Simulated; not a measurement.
# BeAu: one candidate of a structure search, part 3 of 3

Where does this trial cell of BeAu go when cell and atoms are let free?

DFT PBE, scalar-relativistic, plane waves, PAW.

## (4) Final relaxation

The end of the coarse run is made exact in the group found at a tolerance of 0.06 Å and reduced to its primitive cell.

File input.yaml:

```yaml
crystal:
  lattice:
    - [0.0, 2.6044988455, 2.6044988455]
    - [2.6044988455, 0.0, 2.6044988455]
    - [2.6044988455, 2.6044988455, 0.0]
  atoms:
    - { symbol: Be, position: [0.75, 0.75, 0.75] }
    - { symbol: Au, position: [0.0, 0.0, 0.0] }
basis:
  ecutwfc: 420
kpoints:
  mp_grid: { grid: [18, 18, 18] }
hamiltonian:
  xc: pbe
scf:
  occupations: { method: gaussian, width: 0.1 }
output:
  forces: true
  stress: true
  eigenvalues: true
relax:
  adjacent_minimum: "off"
  f_tol: 0.01
  max_steps: 80
  cell: { stress_tol: 0.05 }
```

On the command line:

```
$ dft run input.yaml --threads 1 --pin off --max-ram 2560MiB --backend cpu --events-out ev --progress --plain --runs-dir out
```

The log of the run (excerpt; [...] marks lines left out):

```text
Warning: RAYON_NUM_THREADS=1 ignored (pool sized by the plan → 1); use --threads N
[...]
Pseudopotentials: kind: paw
Pseudopotential: Be, paw, valence charge 2, recommended cutoff 420 eV (normal), Be.paw
Pseudopotential: Au, paw, valence charge 19, recommended cutoff 420 eV (normal), Au.paw
Functional definition: PBE
[...]
Crystal: 2 atoms, lattice volume = 35.335 Å³
[...]
--- Relaxed structure (1 steps of the walk, 1 accepted, 1 SCFs on fresh bases) ---
  F+E_penalty+E_count = -13241.50200726 eV   max|allowed force component| = 3.759e-17 eV/Å   (the final SCF, on the basis selected at the relaxed cell)
  cell:  # Å, volume = 35.3348 Å³
    - [0.0, 2.6044988455, 2.6044988455]
    - [2.6044988455, 0.0, 2.6044988455]
    - [2.6044988455, 2.6044988455, 0.0]
  atoms:
    - { symbol: Be, position: [0.75, 0.75, 0.75] }
    - { symbol: Au, position: [0.0, 0.0, 0.0] }
```

It took 18 s on 1 thread of Arm Neoverse V2, shared host; peak memory 0.41 GiB.

Relaxation path:

```csv
step,energy from step 1 (eV/cell),largest force component (eV/Å),pressure (GPa),volume (Å³)
1,0.0000,0.0000,-0.02,35.33
2,0.0000,0.0000,-0.02,35.33
```

Step 1 is the start. Step 2 repeats the geometry before it on a plane-wave basis chosen anew for that cell, so its energy need not be comparable with the rows above.

Lengths and angles in the start's conventional setting:

|  | before | after | change |
| --- | --- | --- | --- |
| a (Å) | 5.209 | 5.209 | 0.0 % |
| b (Å) | 5.209 | 5.209 | 0.0 % |
| c (Å) | 5.209 | 5.209 | 0.0 % |
| volume (Å³/atom) | 17.67 | 17.67 | 0.0 % |
| shortest distance (Å) | 2.256 | 2.256 | 0.0 % |
| space group (0.01 Å) | F-43m | F-43m | same |

Forces and stress were held to the start's 24 operations: a distortion of lower symmetry was not tested.

## (5) Summary of results

The summary covers parts 1 to 3. Changes of volume or cell count from the first structure of part 1.

```
                              quantity                                                                      value
symmetry at the end (tolerance 0.05 Å)                                                space group F-43m (No. 216)
                     conventional cell  a = 5.209 Å, b = 5.209 Å, c = 5.209 Å, α = 90.00°, β = 90.00°, γ = 90.00°
                                volume                                                              17.67 Å³/atom
              energy over the elements                                                              +0.30 eV/atom
                       gap on the mesh                                                               none (metal)
```

What this shows: The space group F-43m (No. 216) is kept, and the volume per atom grows by 59.4 % from the first guess. With a positive formation energy it can't be a ground state. No finished test with a distortion of lower symmetry is shown, so the end may be a saddle point. The runs treat Au without spin-orbit coupling.
